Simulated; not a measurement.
# ZrNbN2 (R-3m): equation of state

Aim: energy against volume of ZrNbN2 in PBEsol, for its equilibrium volume and stiffness.

All numbers are computed with an electronic-structure code; they aren't measurements. Logs are shortened: lines on timing, memory, paths and dates and some standing lists are left out, and cuts for length are marked.

### Step 1. The crystal as given

It takes space group R-3m (No. 166, trigonal). Conventional cell: a = 3.223 Å, b = 3.223 Å, c = 15.518 Å, α = 90.00°, β = 90.00°, γ = 120.00°. Nb (site symmetry -3m) has 6 N at 2.26 Å as nearest neighbours. Zr (site symmetry -3m) is surrounded by 6 N at 2.27 Å. N (site symmetry 3m) has 3 Nb at 2.26 Å and 3 Zr at 2.27 Å as nearest neighbours.

The cell comes from a database or a generator and needn't be the stable form of this composition.

### Step 2. Equation of state, PBEsol

Potentials or basis: all-electron LAPW, scalar-relativistic.

This step only gathers the single runs of the series.

Results:

* Equilibrium volume: 11.11 Å³/atom
* Bulk modulus at fixed shape and positions: 299 GPa
* Pressure derivative of the bulk modulus: 4.4

Energy against volume, from the lowest point:
| volume (Å³/atom) | energy (meV/atom) |
| --- | --- |
| 10.937 | 2.24 |
| 11.170 | 0.00 |
| 11.402 | 6.61 |
| 11.635 | 21.12 |
| 11.868 | 42.71 |
| 12.100 | 70.62 |
| 12.333 | 104.16 |

Caveat: the cell was scaled at fixed shape and fractional positions, which overstates the stiffness of a crystal with free parameters, most of all of layers and chains.

Timing: the PBEsol equation of state behind this (4 atoms in its input) took 4.7 min of wall time on 2 threads of Arm Neoverse V2. The host was shared, and the program was a development build.
